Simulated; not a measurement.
**C2H4OSeSi: one molecule under many settings**

How do the results and run time of C2H4OSeSi respond when the settings are drawn wide?

Program: an electronic-structure code, Gaussian basis. Level of theory: the settings change from run to run. These are calculated values, not measurements.

**1. The molecule**

An earlier PBE0-D4 in a triple-zeta def2 set relaxation fixed the geometry.

SMILES `O=C([SiH3])C=[Se]`, 9 atoms, charge 0, spin multiplicity 1.

Atoms are counted from 1 here; the program's logs count them from 0.

Bond lengths: O1–C2 1.212 Å, C2–Si3 1.942 Å, C2–C4 1.488 Å, Si3–H6 1.483 Å, Si3–H7 1.482 Å, Si3–H8 1.483 Å, C4–Se5 1.748 Å, C4–H9 1.090 Å. Angles: O1–C2–Si3 121.0°, O1–C2–C4 118.8°, Si3–C2–C4 120.2°, C2–Si3–H6 110.9°, C2–Si3–H7 104.4°, C2–Si3–H8 111.0°, H6–Si3–H7 110.0°, H6–Si3–H8 110.4°, H7–Si3–H8 110.0°, C2–C4–Se5 122.0°, C2–C4–H9 115.5°, Se5–C4–H9 122.5°.

**2. PBE0-DH/cc-pVTZ**

This run has charge -1, multiplicity 2.

File in.yaml:

```yaml
crystal:
  periodic: [false, false, false]
  atoms:
    - {symbol: O, position_ang: [-0.824618, -1.712102, 0.569262]}
    - {symbol: C, position_ang: [-0.509043, -0.595785, 0.218293]}
    - {symbol: Si, position_ang: [1.351168, -0.133477, -0.092105]}
    - {symbol: C, position_ang: [-1.575252, 0.424029, 0.025926]}
    - {symbol: Se, position_ang: [-1.215342, 2.056166, -0.487008]}
    - {symbol: H, position_ang: [1.569568, 0.262938, -1.504815]}
    - {symbol: H, position_ang: [2.094407, -1.380969, 0.205646]}
    - {symbol: H, position_ang: [1.788965, 0.949363, 0.822457]}
    - {symbol: H, position_ang: [-2.591353, 0.083437, 0.225244]}
basis:
  gaussian: {orbitals: cc-pVTZ}
total_charge: -1
magnetization: {spin_polarized: true, initial_magnetization: 1}
hamiltonian: {xc: {name: PBE0-DH}}
output: {forces: true}
```

On the command line:

```bash
> dft run in.yaml --threads 4 --pin off --events-out ev --progress --plain --max-ram 10444MiB
```

What it wrote, shortened:

```text
Functional definition: PBE0-DH
  name "PBE0-DH"
  cite "Brémond & Adamo, J. Chem. Phys. 135, 024106 (2011) doi:10.1063/1.3604569"
  cite "Perdew, Burke & Ernzerhof, Phys. Rev. Lett. 77, 3865 (1996) doi:10.1103/PhysRevLett.77.3865"
[...]
1328 factors; integrals over basis functions are off by at most 1.1e-3 eV
[...]
mean field -77393.83532849 eV, -2844.1709888961 hartree, gradient 4.7e-6 eV, S^2 0.766928; 0 other end points of the search recorded, 0 dependent functions left out
17 core orbitals not correlated: weight in the atoms' cores, before any rotation towards them, 1.000 or more for the frozen orbitals, at most 0.000 for the correlated occupied ones
reference -77393.83534736 eV, -2844.1709895898 hartree; 20, 19 occupied and 186, 187 virtual orbitals, 1328 factors
second order -30.23055830 eV of doubles, -0.00000000 eV of singles
[...]
Total energy: -77397.61416715 eV, -2844.3098586556 hartree
Atom 0 at    -0.824618    -1.712102     0.569262 Å, force     0.156570    -2.165458     0.612111 eV/Å
Atom 1 at    -0.509043    -0.595785     0.218293 Å, force    -1.927728     2.627844    -0.574066 eV/Å
Atom 2 at     1.351168    -0.133477    -0.092105 Å, force    -1.167920     0.300303     0.022315 eV/Å
Atom 3 at    -1.575252     0.424029     0.025926 Å, force     1.463126    -2.916553     0.714234 eV/Å
Atom 4 at    -1.215342     2.056166    -0.487008 Å, force     0.439870     2.332296    -0.723681 eV/Å
Atom 5 at     1.569568     0.262938    -1.504815 Å, force     0.285207    -0.014549    -0.040387 eV/Å
Atom 6 at     2.094407    -1.380969     0.205646 Å, force     0.242272    -0.084487     0.001566 eV/Å
Atom 7 at     1.788965     0.949363     0.822457 Å, force     0.287348    -0.006073    -0.008414 eV/Å
Atom 8 at    -2.591353     0.083437     0.225244 Å, force     0.221254    -0.073324    -0.003679 eV/Å
Dipole moment:     0.235361     0.225080    -0.086219 e Å
```

Wall time 28 s (4 threads of Arm Neoverse V1, shared host); peak memory 1.1 GiB.

Largest force 3.340 eV/Å, ⟨S²⟩ 0.767.

**3. B3LYP5/def2-TZVPD**

Options: atoms shaken by 0.03 Å.

File in.yaml:

```yaml
crystal:
  periodic: [false, false, false]
  atoms:
    - {symbol: O, position_ang: [-0.791322, -1.691978, 0.594304]}
    - {symbol: C, position_ang: [-0.531378, -0.566854, 0.175094]}
    - {symbol: Si, position_ang: [1.347210, -0.178023, -0.062668]}
    - {symbol: C, position_ang: [-1.572111, 0.427369, 0.065296]}
    - {symbol: Se, position_ang: [-1.182440, 2.062787, -0.484162]}
    - {symbol: H, position_ang: [1.608914, 0.319244, -1.506819]}
    - {symbol: H, position_ang: [2.021547, -1.358907, 0.260480]}
    - {symbol: H, position_ang: [1.770949, 0.961090, 0.798635]}
    - {symbol: H, position_ang: [-2.573213, 0.069241, 0.239603]}
basis:
  gaussian: {orbitals: def2-TZVPD}
hamiltonian: {xc: {name: B3LYP5}}
output: {forces: true}
```

Launched as before.

What it wrote, shortened:

```text
Functional definition: B3LYP5
  name "B3LYP5"
  cite "Stephens, Devlin, Chabalowski & Frisch, J. Phys. Chem. 98, 11623 (1994) doi:10.1021/j100096a001"
  cite "Becke, Phys. Rev. A 38, 3098 (1988) doi:10.1103/PhysRevA.38.3098"
  cite "Lee, Yang & Parr, Phys. Rev. B 37, 785 (1988) doi:10.1103/PhysRevB.37.785"
  cite "Vosko, Wilk & Nusair, Can. J. Phys. 58, 1200 (1980) doi:10.1139/p80-159"
[...]
1469 factors; their error is unknown
[...]
mean field -77407.56147861 eV, -2844.6754156093 hartree, gradient 4.2e-5 eV, S^2 0.000000; 0 other end points of the search recorded, 0 dependent functions left out
[...]
reference -77407.56178394 eV, -2844.6754268298 hartree; 36, 36 occupied and 214, 214 virtual orbitals, 1469 factors
Total energy: -77407.56178394 eV, -2844.6754268298 hartree
Atom 0 at    -0.791322    -1.691978     0.594304 Å, force    -0.336722     0.174059    -0.283479 eV/Å
Atom 1 at    -0.531378    -0.566854     0.175094 Å, force     1.153273    -1.126732     0.998960 eV/Å
Atom 2 at     1.347210    -0.178023    -0.062668 Å, force    -0.524451     2.357267    -1.578591 eV/Å
Atom 3 at    -1.572111     0.427369     0.065296 Å, force    -0.274196     0.748455    -0.785129 eV/Å
Atom 4 at    -1.182440     2.062787    -0.484162 Å, force    -0.321587     0.029064     0.140567 eV/Å
Atom 5 at     1.608914     0.319244    -1.506819 Å, force    -0.076459    -0.567056     0.900980 eV/Å
Atom 6 at     2.021547    -1.358907     0.260480 Å, force     0.833655    -1.435954     0.322555 eV/Å
Atom 7 at     1.770949     0.961090     0.798635 Å, force    -0.044232    -0.246467     0.084258 eV/Å
Atom 8 at    -2.573213     0.069241     0.239603 Å, force    -0.409282     0.067363     0.199879 eV/Å
Dipole moment:    -0.005210     0.284983    -0.085522 e Å
```

Wall time 6.5 s (4 threads of Arm Neoverse V1, shared host); peak memory 0.83 GiB.

Largest force 2.885 eV/Å, dipole 1.43 D.

**4. SVWN5/def2-TZVPP**

Set apart from the defaults: finite nuclei.

File in.yaml:

```yaml
crystal:
  periodic: [false, false, false]
  atoms:
    - {symbol: O, position_ang: [-0.824618, -1.712102, 0.569262]}
    - {symbol: C, position_ang: [-0.509043, -0.595785, 0.218293]}
    - {symbol: Si, position_ang: [1.351168, -0.133477, -0.092105]}
    - {symbol: C, position_ang: [-1.575252, 0.424029, 0.025926]}
    - {symbol: Se, position_ang: [-1.215342, 2.056166, -0.487008]}
    - {symbol: H, position_ang: [1.569568, 0.262938, -1.504815]}
    - {symbol: H, position_ang: [2.094407, -1.380969, 0.205646]}
    - {symbol: H, position_ang: [1.788965, 0.949363, 0.822457]}
    - {symbol: H, position_ang: [-2.591353, 0.083437, 0.225244]}
basis:
  gaussian: {orbitals: def2-TZVPP, nuclear_model: gaussian}
hamiltonian: {xc: {name: SVWN5}}
```

Launched as before.

What it wrote:

```text
Functional definition: SVWN5
  name "SVWN5"
  cite "Dirac, Proc. Camb. Phil. Soc. 26, 376 (1930) doi:10.1017/S0305004100016108"
  cite "Slater, Phys. Rev. 81, 385 (1951) doi:10.1103/PhysRev.81.385"
  cite "Vosko, Wilk & Nusair, Can. J. Phys. 58, 1200 (1980) doi:10.1139/p80-159"
  exchange = slater_x
  correlation = vwn5_c
1422 factors; their error is unknown
mean field evaluation 1: about -77239.7379 eV, gradient 8.0e1 eV
mean field evaluation 2: about -77086.1247 eV, gradient 2.2e2 eV
mean field evaluation 4: about -77250.3039 eV, gradient 5.0e1 eV
mean field evaluation 8: about -77255.1369 eV, gradient 4.2e-1 eV
mean field evaluation 16: about -77255.0846 eV, gradient 3.0e-4 eV
mean field -77255.08464013 eV, -2839.0719951478 hartree, gradient 8.3e-5 eV, S^2 0.000000; 2 other end points of the search recorded, 0 dependent functions left out
reference -77255.08467861 eV, -2839.0719965617 hartree; 36, 36 occupied and 203, 203 virtual orbitals, 1422 factors
Total energy: -77255.08467861 eV, -2839.0719965617 hartree
```

Run time: 1.8 s. Hardware: 4 threads of Arm Neoverse V1, shared host; peak memory 0.35 GiB.

**5. B97M-V/def2-mTZVPP**

Options: charge -1, multiplicity 2, restricted open-shell orbitals, finite nuclei, the search for lower states set to light.

in.yaml, as its differences from that of step 4:

```diff
@@ -13,3 +13,6 @@
 basis:
-  gaussian: {orbitals: def2-TZVPP, nuclear_model: gaussian}
-hamiltonian: {xc: {name: SVWN5}}
+  gaussian: {orbitals: def2-mTZVPP, nuclear_model: gaussian}
+total_charge: -1
+magnetization: {spin_polarized: false, initial_magnetization: 1}
+hamiltonian: {xc: {name: B97M-V}}
+scf: {lower_state_search: light}
```

The command is unchanged.

What it wrote, shortened:

```text
Functional definition: B97M-V
  name "B97M-V"
  cite "Mardirossian & Head-Gordon, J. Chem. Phys. 142, 074111 (2015) doi:10.1063/1.4907719"
  cite "Becke, J. Chem. Phys. 107, 8554 (1997) doi:10.1063/1.475007"
  cite "Vydrov & Van Voorhis, J. Chem. Phys. 133, 244103 (2010) doi:10.1063/1.3521275"
  # Of w^i u^j: cxij and so on, Table III.
[...]
  gx(w, u) = cx00 + cx01*u + cx02*u^2 + (cx10 + cx11*u)*w
  gss(w, u) = css00 + css02*u^2 + css10*w + (css32*w^3 + css42*w^4)*u^2
  gos(w, u) = cos00 + cos01*u + cos03*u^3 + cos10*w + cos32*w^3*u^2
[...]
      + integral(e_c_pw_mod_opposite_spin*gos(b97_w_opposite, b97_u_opposite)) + vv10(b, c)
1365 factors; their error is unknown
[...]
mean field -77400.33255580 eV, -2844.4097575961 hartree, gradient 3.6e-5 eV, S^2 0.750000; 2 other end points of the search recorded, 0 dependent functions left out
reference -77400.33261501 eV, -2844.4097597717 hartree; 37, 36 occupied and 108, 109 virtual orbitals, 1365 factors
Total energy: -77400.33261501 eV, -2844.4097597717 hartree
```

It took 13 s on 4 threads of Arm Neoverse V1, shared host; peak memory 0.43 GiB.

**6. wB97X/aug-cc-pVDZ**

This run has atoms shaken by 0.08 Å, a point charge of 0.50 e beside it.

File in.yaml:

```yaml
crystal:
  periodic: [false, false, false]
  atoms:
    - {symbol: O, position_ang: [-0.922684, -1.735127, 0.596295]}
    - {symbol: C, position_ang: [-0.521835, -0.581405, 0.192610]}
    - {symbol: Si, position_ang: [1.381313, -0.046358, -0.105576]}
    - {symbol: C, position_ang: [-1.375252, 0.452038, -0.019248]}
    - {symbol: Se, position_ang: [-1.193443, 2.061410, -0.521240]}
    - {symbol: H, position_ang: [1.602634, 0.165295, -1.459172]}
    - {symbol: H, position_ang: [2.041262, -1.336767, 0.190241]}
    - {symbol: H, position_ang: [1.838411, 0.909973, 0.820789]}
    - {symbol: H, position_ang: [-2.706184, 0.082742, 0.388629]}
basis:
  gaussian: {orbitals: aug-cc-pVDZ, point_charges: [{charge: 0.50, position_ang: [6.698, 0.087, 0.114]}]}
hamiltonian: {xc: {name: wB97X}}
```

Launched as before.

What it wrote, shortened:

```text
Functional definition: wB97X
  name "wB97X"
  cite "Chai & Head-Gordon, J. Chem. Phys. 128, 084106 (2008) doi:10.1063/1.2834918"
  cite "Becke, J. Chem. Phys. 107, 8554 (1997) doi:10.1063/1.475007"
[...]
  # The coefficients of nought are those of the uniform gas.
[...]
      + exact_x_lr(omega)
[...]
      + integral(e_c_pw_opposite_spin*poly(b97_u_opposite, 1, cos1, cos2, cos3, cos4))
1676 factors; their error is unknown
681 factors; integrals over basis functions are off by at most 6.1e-6 eV
[...]
mean field -77408.94748852 eV, -2844.7263505341 hartree, gradient 4.8e-5 eV, S^2 0.000000; 0 other end points of the search recorded, 0 dependent functions left out
reference -77408.94742273 eV, -2844.7263481163 hartree; 36, 36 occupied and 132, 132 virtual orbitals, 1676 factors
Total energy: -77408.94742273 eV, -2844.7263481163 hartree
```

Run time: 7.5 s. Hardware: 4 threads of Arm Neoverse V1, shared host; peak memory 0.6 GiB.

(Continued in part 2 of 2.)
